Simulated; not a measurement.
# LuHfF: one candidate of a structure search, part 2 of 2

Where does this trial cell of LuHfF go when cell and atoms are let free?

DFT PBE, scalar-relativistic, plane waves, PAW. The steps go on from the part before.

### 4 Relaxation on the finer mesh

The end of the coarse run is made exact in the group found at a tolerance of 0.06 Å and reduced to its primitive cell.

Input file input.yaml:

```yaml
crystal:
  lattice:
    - [5.2390558011, 0.0, 0.0]
    - [-2.6195279006, 4.5371554156, 0.0]
    - [0.0, 0.0, 2.9237332256]
  atoms:
    - { symbol: Lu, position: [0.6666666667, 0.3333333333, 0.0] }
    - { symbol: Hf, position: [0.3333333333, 0.6666666667, 0.0] }
    - { symbol: F, position: [0.0, 0.0, 0.5] }
basis:
  ecutwfc: 420
kpoints:
  mp_grid: { grid: [12, 12, 16] }
hamiltonian:
  xc: pbe
scf:
  occupations: { method: gaussian, width: 0.1 }
output:
  forces: true
  stress: true
  eigenvalues: true
  write_density: true
  write_potential: true
  elf: true
  volumetric_format: npy
relax:
  adjacent_minimum: "off"
  f_tol: 0.01
  max_steps: 80
  cell: { stress_tol: 0.05 }
```

On the command line:

```bash
> dft run input.yaml --threads 1 --pin off --max-ram 2560MiB --backend cpu --events-out ev --progress --plain --runs-dir out
```

The log of the run:

```text
Warning: RAYON_NUM_THREADS=1 ignored (pool sized by the plan → 1); use --threads N
Engine: dft, x86_64-unknown-linux-gnu
Pseudopotentials: kind: paw
Pseudopotential: Lu, paw, valence charge 25, recommended cutoff 420 eV (normal), Lu.paw
Pseudopotential: Hf, paw, valence charge 26, recommended cutoff 420 eV (normal), Hf.paw
Pseudopotential: F, paw, valence charge 7, recommended cutoff 420 eV (normal), F.paw
Functional definition: PBE
  parameter kappa = 0.804
  parameter beta = 0.06672455060314922
  exchange = pbe_x(kappa = kappa, mu = beta*pi^2/3)
  correlation = pbe_c(beta = beta)
Crystal: 3 atoms, lattice volume = 69.498 Å³
Basis set: ecut = 420 eV, 1299 PW (Γ), exchange–correlation on 72×72×40 points (8 copies of the dense FFT grid, shifted against one another)
Bands: 35, of which v1, the nominal top of the filled ones, is band 29 counted from 1 (28 counted from 0)
Symmetry: 12 space group operations
Space group: P-6m2 (ITA 187), of the structure as read, at distance tolerance 4.1e-5 Å
k-points: 171 of 2304 (time reversal used)
Non-local potential: Lu, projectors of the file, l = 0: 3, l = 1: 2, l = 2: 2, l = 3: 3
Non-local potential: Hf, projectors of the file, l = 0: 3, l = 1: 2, l = 2: 2, l = 3: 3
Non-local potential: F, projectors of the file, l = 0: 2, l = 1: 2, l = 2: 1
PAW form: soft (Blöchl's): semilocal exchange-correlation on the pseudo side does not see the compensation charge
PAW one-centre angular grid: Lu, 590 points (default); XC on 64 Gauss nodes
PAW one-centre angular grid: Hf, 590 points (default); XC on 64 Gauss nodes
PAW one-centre angular grid: F, 110 points (default); XC on 64 Gauss nodes
Initial density: superposition of atomic densities (neutral atoms: chi_scale 0, normalization atom), corrected by the library's trained network
Initial wavefunctions: pseudopotential atomic-orbital guess
Functional: x = pbe(κ = 0.804, μ = 0.2195149727645171), c = pbe(β = 0.06672455060314922)
SCF iter   1: F=—  HF=-31258.659677 eV  |F-HF|=—  |Δ(HF+E_count)|=         —  Δρ=1.06e-2  dr2=1.06e-1  ethr=1.77e-3  ⟨swp⟩=5.2  Hψ=24931  notcnv=0
preconditioner: auto → LDOS  [metal: Δε(μ)=0.007 eV  Ē_g=14.317 eV  σ=0.100 eV  W_gap=0.04  n_scr=26 (ndim 8)  ℏωp=32.7 eV  f_vac=0.034  D(μ)=3.56/eV (n_scr^D=32)  β→1.0]
SCF iter   2: F=—  HF=-31258.654525 eV  |F-HF|=—  |Δ(HF+E_count)|=   5.15e-3  Δρ=1.02e-2  dr2=5.30e-2  ethr=1.83e-4  ⟨swp⟩=2.8  Hψ=13371  notcnv=0  defer=157
SCF iter   3: F=—  HF=-31258.644062 eV  |F-HF|=—  |Δ(HF+E_count)|=   1.05e-2  Δρ=2.95e-3  dr2=6.52e-3  ethr=9.14e-5  ⟨swp⟩=2.0  Hψ=10625  notcnv=0  defer=159
SCF iter   4: F=—  HF=-31258.642803 eV  |F-HF|=—  |Δ(HF+E_count)|=   1.26e-3  Δρ=1.77e-3  dr2=1.86e-3  ethr=1.12e-5  ⟨swp⟩=3.0  Hψ=12429  notcnv=0  defer=127
SCF iter   5: F=—  HF=-31258.642338 eV  |F-HF|=—  |Δ(HF+E_count)|=   4.65e-4  Δρ=6.10e-4  dr2=3.02e-4  ethr=3.21e-6  ⟨swp⟩=2.3  Hψ=11170  notcnv=0  defer=130
SCF iter   6: F=—  HF=-31258.642420 eV  |F-HF|=—  |Δ(HF+E_count)|=   8.16e-5  Δρ=1.94e-4  dr2=3.94e-5  ethr=5.21e-7  ⟨swp⟩=2.0  Hψ=10179  notcnv=0  defer=129
SCF iter   7: F=—  HF=-31258.642421 eV  |F-HF|=—  |Δ(HF+E_count)|=   1.31e-6  Δρ=6.95e-5  dr2=2.94e-6  ethr=6.79e-8  ⟨swp⟩=2.0  Hψ=10682  notcnv=0  defer=129
SCF iter   8: F=—  HF=-31258.642420 eV  |F-HF|=—  |Δ(HF+E_count)|=   7.87e-7  Δρ=3.94e-5  dr2=1.70e-6  ethr=5.06e-9  ⟨swp⟩=3.0  Hψ=13118  notcnv=0  defer=129
SCF iter   9: F=—  HF=-31258.642420 eV  |F-HF|=—  |Δ(HF+E_count)|=   3.53e-7  Δρ=1.66e-5  dr2=1.53e-7  ethr=2.92e-9  ⟨swp⟩=2.3  Hψ=10846  notcnv=0  defer=129
SCF iter  10: F=-31258.642420 eV  HF=-31258.642420 eV  |F-HF|=1.73e-9  |Δ(HF+E_count)|=   8.84e-8  Δρ=4.57e-6  dr2=1.09e-8  ethr=1.72e-10  ⟨swp⟩=16.3  Hψ=62429  notcnv=0
SCF 1 converged in 10 iterations: F = -31258.642420 eV  dr2 = 1.09e-8
relax step   1: F+E_penalty+E_count = -31258.64242013 eV  Δ(F+E_penalty+E_count) = +0.000e0 eV  max|allowed force component| = 1.311e-17 eV/Å  Δτ_max = 0.0000 Å  P = -0.093 GPa  Ω = 69.498 Å³  (10 SCF iters, dr2 threshold 1.00e-7 eV, accepted)
Crystal: 3 atoms, lattice volume = 69.365 Å³
Initial density: handed on by an earlier stage of this run
Initial wavefunctions: those handed on with the density
iter 1 solved again at ethr=2.95e-6 eV; its pass at ethr=3.10e-3 eV (dr2=1.71e-3 eV) is discarded
SCF iter   1: F=—  HF=-31258.643180 eV  |F-HF|=—  |Δ(HF+E_count)|=         —  Δρ=1.36e-3  dr2=1.86e-3  ethr=2.95e-6  ⟨swp⟩=3.0  Hψ=35526  notcnv=0
preconditioner: auto → LDOS  [metal: Δε(μ)=0.004 eV  Ē_g=14.320 eV  σ=0.100 eV  W_gap=0.02  n_scr=26 (ndim 8)  ℏωp=32.8 eV  f_vac=0.019  D(μ)=3.70/eV (n_scr^D=32)  β→1.0]
SCF iter   2: F=—  HF=-31258.642533 eV  |F-HF|=—  |Δ(HF+E_count)|=   6.47e-4  Δρ=9.16e-4  dr2=3.18e-4  ethr=2.95e-6  ⟨swp⟩=2.0  Hψ=10964  notcnv=0
SCF iter   3: F=—  HF=-31258.642648 eV  |F-HF|=—  |Δ(HF+E_count)|=   1.15e-4  Δρ=2.50e-4  dr2=3.65e-5  ethr=5.48e-7  ⟨swp⟩=2.5  Hψ=11219  notcnv=0
SCF iter   4: F=—  HF=-31258.642653 eV  |F-HF|=—  |Δ(HF+E_count)|=   4.51e-6  Δρ=1.89e-4  dr2=1.71e-5  ethr=6.30e-8  ⟨swp⟩=3.0  Hψ=14224  notcnv=0
SCF iter   5: F=—  HF=-31258.642638 eV  |F-HF|=—  |Δ(HF+E_count)|=   1.47e-5  Δρ=6.28e-5  dr2=1.95e-6  ethr=2.95e-8  ⟨swp⟩=3.0  Hψ=12579  notcnv=0
SCF iter   6: F=-31258.642638 eV  HF=-31258.642638 eV  |F-HF|=1.37e-7  |Δ(HF+E_count)|=   1.96e-7  Δρ=2.38e-5  dr2=2.24e-7  ethr=5.17e-10  ⟨swp⟩=12.9  Hψ=68667  notcnv=0
SCF 2 converged in 6 iterations: F = -31258.642638 eV  dr2 = 2.24e-7
relax step   2: F+E_penalty+E_count = -31258.64263804 eV  Δ(F+E_penalty+E_count) = -2.179e-4 eV  max|allowed force component| = 1.696e-17 eV/Å  Δτ_max = 0.0000 Å  P = +0.030 GPa  Ω = 69.365 Å³  energy of the carried Pulay correction = +1.719e-4 eV  (6 SCF iters, dr2 threshold 3.00e-7 eV, accepted)
Crystal: 3 atoms, lattice volume = 69.390 Å³
iter 1 solved again at ethr=6.03e-7 eV; its pass at ethr=3.10e-3 eV (dr2=3.49e-4 eV) is discarded
SCF iter   1: F=—  HF=-31258.643183 eV  |F-HF|=—  |Δ(HF+E_count)|=         —  Δρ=6.32e-4  dr2=3.83e-4  ethr=6.03e-7  ⟨swp⟩=3.0  Hψ=34382  notcnv=0
preconditioner: auto → LDOS  [metal: Δε(μ)=0.004 eV  Ē_g=14.324 eV  σ=0.100 eV  W_gap=0.02  n_scr=26 (ndim 8)  ℏωp=32.8 eV  f_vac=0.019  D(μ)=3.71/eV (n_scr^D=32)  β→1.0]
SCF iter   2: F=—  HF=-31258.643049 eV  |F-HF|=—  |Δ(HF+E_count)|=   1.35e-4  Δρ=4.26e-4  dr2=6.84e-5  ethr=6.03e-7  ⟨swp⟩=2.0  Hψ=10963  notcnv=0
SCF iter   3: F=—  HF=-31258.643063 eV  |F-HF|=—  |Δ(HF+E_count)|=   1.46e-5  Δρ=1.14e-4  dr2=7.76e-6  ethr=1.18e-7  ⟨swp⟩=2.4  Hψ=11161  notcnv=0
SCF iter   4: F=—  HF=-31258.643068 eV  |F-HF|=—  |Δ(HF+E_count)|=   5.15e-6  Δρ=8.88e-5  dr2=3.71e-6  ethr=1.34e-8  ⟨swp⟩=3.0  Hψ=14363  notcnv=0
SCF iter   5: F=-31258.643065 eV  HF=-31258.643065 eV  |F-HF|=1.49e-7  |Δ(HF+E_count)|=   3.23e-6  Δρ=2.87e-5  dr2=2.68e-7  ethr=5.17e-10  ⟨swp⟩=13.1  Hψ=72790  notcnv=0
SCF 3 converged in 5 iterations: F = -31258.643065 eV  dr2 = 2.68e-7
  Residual-converged pass: ⟨swp⟩=1.0  Hψ=6673  notcnv=0  max |occ|·‖R‖ = 7.1e-9 eV (tolerance 1.0e-8 eV)  dr2=2.68e-7  dr2_onsite=6.59e-8  max |Δocc| = 2.1e-11
relax step   3: F+E_penalty+E_count = -31258.64306522 eV  Δ(F+E_penalty+E_count) = -4.272e-4 eV  max|allowed force component| = 1.465e-17 eV/Å  Δτ_max = 0.0000 Å  P = -0.003 GPa  Ω = 69.390 Å³  energy of the carried Pulay correction = +1.413e-4 eV  (5 SCF iters, dr2 threshold 3.00e-7 eV, accepted)
Initial wavefunctions: pseudopotential atomic-orbital guess (no wavefunctions were taken with the density)
iter 1 solved again at ethr=2.61e-8 eV; its pass at ethr=3.10e-3 eV (dr2=1.52e-5 eV) is discarded
SCF iter   1: F=—  HF=-31258.642931 eV  |F-HF|=—  |Δ(HF+E_count)|=         —  Δρ=3.17e-5  dr2=2.70e-7  ethr=2.61e-8  ⟨swp⟩=5.5  Hψ=52674  notcnv=0
preconditioner: auto → LDOS  [metal: Δε(μ)=0.005 eV  Ē_g=14.323 eV  σ=0.100 eV  W_gap=0.03  n_scr=26 (ndim 8)  ℏωp=32.8 eV  f_vac=0.019  D(μ)=3.70/eV (n_scr^D=32)  β→1.0]
SCF iter   2: F=—  HF=-31258.642924 eV  |F-HF|=—  |Δ(HF+E_count)|=   7.50e-6  Δρ=1.78e-5  dr2=1.32e-7  ethr=4.66e-10  ⟨swp⟩=3.1  Hψ=15145  notcnv=0
SCF iter   3: F=—  HF=-31258.642924 eV  |F-HF|=—  |Δ(HF+E_count)|=   5.28e-8  Δρ=1.30e-5  dr2=1.03e-7  ethr=2.28e-10  ⟨swp⟩=3.1  Hψ=12193  notcnv=0
SCF iter   4: F=—  HF=-31258.642924 eV  |F-HF|=—  |Δ(HF+E_count)|=   3.55e-8  Δρ=6.67e-6  dr2=1.98e-8  ethr=1.77e-10  ⟨swp⟩=2.1  Hψ=10795  notcnv=0
SCF iter   5: F=—  HF=-31258.642924 eV  |F-HF|=—  |Δ(HF+E_count)|=  4.11e-10  Δρ=2.07e-6  dr2=3.26e-9  ethr=3.42e-11  ⟨swp⟩=2.8  Hψ=11924  notcnv=0
SCF iter   6: F=—  HF=-31258.642924 eV  |F-HF|=—  |Δ(HF+E_count)|=  3.27e-10  Δρ=6.36e-7  dr2=2.61e-10  ethr=5.63e-12  ⟨swp⟩=2.1  Hψ=11028  notcnv=0
SCF iter   7: F=—  HF=-31258.642924 eV  |F-HF|=—  |Δ(HF+E_count)|=  1.56e-10  Δρ=3.03e-7  dr2=9.26e-11  ethr=1.00e-12  ⟨swp⟩=2.4  Hψ=10798  notcnv=0
SCF iter   8: F=-31258.642924 eV  HF=-31258.642924 eV  |F-HF|=0.00e0  |Δ(HF+E_count)|=  1.09e-11  Δρ=1.21e-7  dr2=8.71e-12  ethr=1.00e-12  ⟨swp⟩=7.9  Hψ=43236  notcnv=0
SCF 4 converged in 8 iterations: F = -31258.642924 eV  dr2 = 8.71e-12
relax step   4: F+E_penalty+E_count = -31258.64292368 eV  Δ(F+E_penalty+E_count) = +1.415e-4 eV  max|allowed force component| = 1.812e-17 eV/Å  Δτ_max = 0.0000 Å  P = -0.007 GPa  Ω = 69.390 Å³  stress off target by 1.61e-2 GPa  SCF on the basis re-selected at this cell (its energy is not comparable with the rows above)  (8 SCF iters)
basis re-selected at this cell: Δ(F+E_penalty+E_count) = +1.415e-4 eV, ΔP = -0.004 GPa vs the last step (what re-selecting the basis moved, of the pressure what is left beyond the Pulay correction that the steps carried, after the strain that the cell walked since its last selection, with what the two solves' SCF thresholds leave and, on support functions, any second-order correction that the steps lacked; it is no measure of the basis error at this ecutwfc). This SCF's stress stands 1.61e-2 GPa from its target on what of the cell is left free (relax.cell.stress_tol is 5.00e-2 GPa) and its largest allowed force component is 1.81e-17 eV/Å (relax.f_tol is 1.00e-2 eV/Å): within both
SCF converged after 8 iterations
Free energy (F): -31258.642924 eV
Harris-Foulkes:  -31258.642924 eV  (|F-HF|=0.00e0)
Internal energy: -31258.624433 eV  (E = F + TS)
E sigma→0 (E₀):  -31258.633678 eV
Entropy (-TS):   -0.018491 eV (-6.164 meV/atom)
Fermi energy:    11.914796 eV
--- Per-component energies (eV) ---
  E_band       = -207.510952
  E_kinetic    = 1046.102292
  E_local      = -13747.034077  (includes V_loc(G=0)·N_el)
  E_nonlocal   = -592.562391
  E_hartree    = 6001.698462
  E_xc         = -596.043805
  E_vxc        = -623.815483  (∫ρ·V_xc dr)
  E_paw        = -14502.872219  (= ΣΔE_a)
  E_vpaw       = 1706.399691  (= ΣTr[D̂ρ^β])
  E_aug_tail   = 0.002048  (compensation charges beyond the density's cutoff)
  E_ewald      = -8867.914743
  E_smearing   = -0.018491  (= −TS)
  E_closure    = 0.000000  (closes the sum)
  Σ components = -31258.642924   (vs F -31258.642924, Δ=0.00e0)
--- Forces (eV/Å), atoms counted from 1 ---
  atom   1  Lu    -0.00000000     0.00000000     0.00000000
  atom   2  Hf     0.00000000     0.00000000     0.00000000
  atom   3  F     -0.00000000     0.00000000     0.00000000
  max |Σ_I F_I| component: 5.67e-17 eV/Å
--- Stress (GPa, compression-positive) ---
       -0.002291       0.000000       0.000000
        0.000000      -0.002291       0.000000
        0.000000       0.000000      -0.016106
  P = ⅓ Tr σ = -0.0069 GPa (-0.069 kbar)
--- Band table (eV; the first three rows and the last of 171) ---
  k-point 0: bands = ["-50.4272", "-44.4465", "-19.1872", "-19.1872", "-18.4624", "-15.1405", "-15.1405", "-14.5936", "-9.5974", "-0.4572", "-0.4551", "-0.3640", "-0.3640", "-0.3632", "-0.3632", "-0.2811", "6.7371", "6.7371", "6.7636", "6.8333", "6.8525", "6.8525", "6.8683", "7.2068", "8.2390", "8.2390", "9.7649", "10.8068", "11.4777", "12.3813", "12.3813", "13.8351", "13.8351", "16.0334", "16.0334"]
  k-point 1: bands = ["-50.4251", "-44.4433", "-19.1835", "-19.1835", "-18.4972", "-15.1353", "-15.1353", "-14.6418", "-9.5907", "-0.4571", "-0.4550", "-0.3647", "-0.3647", "-0.3612", "-0.3612", "-0.2852", "6.7408", "6.7408", "6.7764", "6.8336", "6.8501", "6.8501", "6.8572", "7.3036", "8.2579", "8.2579", "9.7010", "10.9784", "11.6397", "12.3673", "12.3673", "13.8253", "13.8253", "15.7153", "15.7153"]
  k-point 2: bands = ["-50.4191", "-44.4343", "-19.1731", "-19.1731", "-18.5954", "-15.1205", "-15.1205", "-14.7769", "-9.5716", "-0.4568", "-0.4548", "-0.3666", "-0.3666", "-0.3554", "-0.3554", "-0.2964", "6.7517", "6.7517", "6.7963", "6.8311", "6.8342", "6.8432", "6.8432", "7.5767", "8.3123", "8.3123", "9.5661", "11.4325", "12.1363", "12.3060", "12.3060", "13.7835", "13.7835", "15.1607", "15.1607"]
  k-point 170: bands = ["-50.3709", "-44.3627", "-19.3228", "-19.0955", "-19.0787", "-15.7568", "-15.0199", "-14.9927", "-9.4208", "-0.4545", "-0.4526", "-0.3810", "-0.3808", "-0.3674", "-0.3072", "-0.3065", "6.7005", "6.8060", "6.8065", "6.8271", "6.8383", "6.8550", "6.8578", "8.1782", "8.5741", "8.5871", "10.3277", "11.8245", "12.2977", "12.3366", "12.4327", "12.7036", "14.8355", "15.7494", "16.5895"]
--- Relaxed structure (3 steps of the walk, 3 accepted, 1 SCFs on fresh bases) ---
  F+E_penalty+E_count = -31258.64292368 eV   max|allowed force component| = 1.812e-17 eV/Å   (the final SCF, on the basis selected at the relaxed cell)
  cell:  # Å, volume = 69.3903 Å³
    - [5.243750073099331, 2.8893317896347796e-11, 0.0]
    - [-2.621875036574688, 4.541220774386081, 0.0]
    - [0.0, 0.0, 2.9139619882085612]
  atoms:
    - { symbol: Lu, position: [0.6666666666666665, 0.33333333333333326, 0.0] }
    - { symbol: Hf, position: [0.3333333333333332, 0.6666666666666664, 0.0] }
    - { symbol: F, position: [-4.724297893768995e-35, 1.179110017416212e-34, 0.49999999999999983] }
```

Run time: 10 min. Hardware: 1 thread of Intel Xeon at 2.50GHz (Skylake/Cascade Lake), shared host; peak memory 0.69 GiB.

Relaxation path:

```csv
step,E - E(step 1) (eV/cell),largest force component (eV/Å),pressure (GPa),volume (Å³)
1,0.0000,0.0000,-0.09,69.50
2,-0.0002,0.0000,0.03,69.36
3,-0.0006,0.0000,0.00,69.39
4,-0.0005,0.0000,-0.01,69.39
```

Step 1 is the start. Step 4 repeats the geometry before it on a plane-wave basis chosen anew for that cell, so its energy need not be comparable with the rows above.

|  | before | after | change |
| --- | --- | --- | --- |
| a (Å) | 5.239 | 5.244 | +0.1 % |
| b (Å) | 5.239 | 5.244 | +0.1 % |
| c (Å) | 2.924 | 2.914 | -0.3 % |
| volume (Å³/atom) | 23.17 | 23.13 | -0.2 % |
| shortest distance (Å) | 2.924 | 2.914 | -0.3 % |
| space group (0.01 Å) | P-6m2 | P-6m2 | same |

The run keeps the 12 symmetry operations of the start, so it could not have lowered the symmetry.

Density in a lattice plane of the grid's cell (edges 5.24 and 5.24 Å, at 0.000 of the third edge), which holds Lu and Hf.

Values in e/Å³, 12 rows by 12 columns:
```
 0.05  0.04  0.04  0.08  0.19  0.37  0.36  0.18  0.08  0.04  0.04  0.05
 0.04  0.04  0.08  0.32  1.76  3.31  1.55  0.28  0.07  0.04  0.04  0.04
 0.05  0.08  0.32  3.58 15.92 15.17  3.34  0.29  0.08  0.05  0.04  0.04
 0.09  0.19  1.76 15.92 35.66 15.92  1.76  0.19  0.09  0.07  0.06  0.07
 0.17  0.37  3.31 15.17 15.92  3.53  0.40  0.17  0.18  0.26  0.25  0.17
 0.21  0.36  1.55  3.34  1.76  0.40  0.22  0.36  1.47  2.81  1.28  0.33
 0.17  0.18  0.28  0.29  0.19  0.17  0.36  3.00 16.43 15.41  2.79  0.34
 0.09  0.08  0.07  0.08  0.09  0.18  1.47 16.43 47.53 16.43  1.47  0.18
 0.05  0.04  0.04  0.05  0.07  0.26  2.81 15.41 16.43  3.02  0.28  0.07
 0.04  0.04  0.04  0.04  0.06  0.25  1.28  2.79  1.47  0.28  0.07  0.04
 0.05  0.05  0.04  0.04  0.07  0.17  0.33  0.34  0.18  0.07  0.04  0.04
 0.05  0.05  0.04  0.05  0.09  0.17  0.21  0.17  0.09  0.05  0.04  0.05
```
Columns run along the first of these edges and rows up along the second, over one cell in 12 and 12 even steps from the bottom left corner. Atoms in the plane (fractional): Lu at (0.67, 0.33), Hf at (0.33, 0.67).

ELF in the same plane.

Values, 12 rows by 12 columns:
```
0.02 0.03 0.05 0.11 0.16 0.20 0.20 0.16 0.12 0.05 0.03 0.02
0.03 0.05 0.07 0.17 0.47 0.59 0.45 0.15 0.07 0.05 0.03 0.03
0.08 0.11 0.17 0.65 0.84 0.84 0.65 0.15 0.12 0.08 0.04 0.04
0.23 0.16 0.47 0.84 0.79 0.84 0.47 0.16 0.23 0.07 0.04 0.07
0.30 0.20 0.59 0.84 0.84 0.59 0.22 0.27 0.12 0.16 0.15 0.11
0.31 0.20 0.45 0.65 0.47 0.22 0.28 0.19 0.52 0.72 0.51 0.17
0.30 0.16 0.15 0.15 0.16 0.27 0.19 0.66 0.86 0.87 0.66 0.17
0.23 0.12 0.07 0.12 0.23 0.12 0.52 0.86 0.80 0.86 0.52 0.12
0.08 0.05 0.05 0.08 0.07 0.16 0.72 0.87 0.86 0.71 0.17 0.07
0.03 0.03 0.03 0.04 0.04 0.15 0.51 0.66 0.52 0.17 0.04 0.04
0.02 0.02 0.03 0.04 0.07 0.11 0.17 0.17 0.12 0.07 0.04 0.03
0.02 0.02 0.03 0.08 0.23 0.30 0.31 0.30 0.23 0.08 0.03 0.02
```
Columns run along the first of these edges and rows up along the second, over one cell in 12 and 12 even steps from the bottom left corner. Atoms in the plane (fractional): Lu at (0.67, 0.33), Hf at (0.33, 0.67).

Both are smooth fields of the valence electrons: close to the nuclei they are not physical.

The highest ELF values outside the cores: 0.82 in the shell around F, 0.5 Å from F; 0.79 between the atoms, 2.0 Å from Hf.

### 5 A run with other settings

Input file input.yaml:

```yaml
crystal:
  lattice:
    - [5.2437500731, 0.0, 0.0]
    - [-2.6218750366, 4.5412207744, 0.0]
    - [0.0, 0.0, 2.9139619882]
  atoms:
    - { symbol: Lu, position: [0.6666666667, 0.3333333333, 0.0] }
    - { symbol: Hf, position: [0.3333333333, 0.6666666667, 0.0] }
    - { symbol: F, position: [0.0, 0.0, 0.5] }
basis:
  ecutwfc: 420
kpoints:
  mp_grid: { grid: [12, 12, 16] }
hamiltonian:
  xc: pbe
  hubbard: { sites: [{ species: Hf, l: d, u_eff: -5.0 }] }
scf:
  occupations: { method: gaussian, width: 0.1 }
  max_iter: 75
output:
  forces: true
  eigenvalues: true
  stress: true
```

On the command line:

```bash
> dft run input.yaml --threads 1 --pin off --max-ram 2560MiB --backend cpu --events-out ev --progress --plain --runs-dir out
```

The log of the run, cut to the lines that bear on the results:

```text
Warning: RAYON_NUM_THREADS=1 ignored (pool sized by the plan → 1); use --threads N
Lu: projections on atomic orbitals take those of the free atom [Kr 4d10] 4f14 5s2 5p6 5d1 6s2, of charge +0.00 (hamiltonian.pseudopotentials.projection_atoms); the dataset's partial waves leave at most 5.1e-5 of an orbital's norm unspanned inside its sphere
Hf: projections on atomic orbitals take those of the free atom [Kr 4d10] 4f14 5s2 5p6 5d2 6s2, of charge +0.00 (hamiltonian.pseudopotentials.projection_atoms); the dataset's partial waves leave at most 4.9e-5 of an orbital's norm unspanned inside its sphere
F: projections on atomic orbitals take those of the free atom [He] 2s2 2p5, of charge +0.00 (hamiltonian.pseudopotentials.projection_atoms); the dataset's partial waves leave at most 1.6e-8 of an orbital's norm unspanned inside its sphere
[...]
[... 1 set-up line as earlier in the session ...]
[...]
k-points: 171 of 2304 (time reversal used)
[...]
SCF iter   1: F=—  HF=-31323.868436 eV  |F-HF|=—  |Δ(HF+E_count)|=         —  Δρ=5.84e-1  dr2=4.02e2  ethr=3.10e-3  ⟨swp⟩=5.2  Hψ=27255  notcnv=0
[...]
SCF iter  16: F=-31263.696956 eV  HF=-31263.696956 eV  |F-HF|=1.15e-8  |Δ(HF+E_count)|=   2.56e-7  Δρ=7.26e-6  dr2=5.48e-8  ethr=1.72e-10  ⟨swp⟩=13.6  Hψ=44791  notcnv=0
[...]
SCF converged after 16 iterations
Free energy (F): -31263.696956 eV
[...]
E sigma→0 (E₀):  -31263.685647 eV
Entropy (-TS):   -0.022618 eV (-7.539 meV/atom)
Fermi energy:    11.510713 eV
[...]
--- Forces (eV/Å), atoms counted from 1 ---
  atom   1  Lu    -0.00000000     0.00000000     0.00000000
  atom   2  Hf    -0.00000000     0.00000000     0.00000000
  atom   3  F      0.00000000    -0.00000000     0.00000000
[...]
--- Stress (GPa, compression-positive) ---
       -2.038282       0.000000       0.000000
        0.000000      -2.038282       0.000000
        0.000000       0.000000      -1.488637
  P = ⅓ Tr σ = -1.8551 GPa (-18.551 kbar)
--- Band table (eV; the first three rows and the last of 171) ---
[...]
Occupation matrices written to <dir>
```

Wall time 3.7 min (1 thread of Intel Xeon at 2.50GHz (Skylake/Cascade Lake), shared host); peak memory 0.89 GiB.

### 6 Can this result be trusted?

The run converged and reported no error. That alone doesn't make the input a sound one.

In the input, hamiltonian.hubbard.sites is [{species: Hf, l: d, u_eff: -5.0}]. The U is negative: it rewards fractional occupations of the shell, where a positive U penalises them, and shifts its filled levels up and its empty ones down.

The way back: delete hamiltonian.hubbard.sites.

| run | ending | energy change | pressure (GPa) | gap (eV) | force (eV/Å) | cycles | time |
| --- | --- | --- | --- | --- | --- | --- | --- |
| step 4 | converged | 0 | 0.0 | 0.00 | 0.00 | - | 10 min |
| altered | converged | -1.68 eV/atom (Hubbard term changed: no physical gain or loss) | -1.9 | 0.00 | 0.00 | 16 | 3.7 min |

Changing the Hubbard U moves the energy by -1.68 eV/atom, and the pressure goes from 0.0 to -1.9 GPa. The U term adds an energy of its own, so the shift says nothing about which run is better.

### 7 What came out

This closing draws on all 2 parts. Changes of volume or cell count from the first structure of part 1.

| quantity | value |
| --- | --- |
| symmetry at the end (tolerance 0.05 Å) | space group P-6m2 (No. 187) |
| conventional cell | a = 5.244 Å, b = 5.244 Å, c = 2.914 Å, α = 90.00°, β = 90.00°, γ = 120.00° |
| volume | 23.13 Å³/atom |
| energy over the elements (uncorrected; H, N, O, F and Cl as molecules) | +0.25 eV/atom |
| gap on the mesh | none (metal) |

The space group P-6m2 (No. 187) is kept, and the volume per atom grows by 32.1 % from the first guess. The formation energy is positive, so the separate elements lie lower. No finished test with a distortion of lower symmetry is shown, so the end may be a saddle point. The runs treat Hf, Lu without spin-orbit coupling.
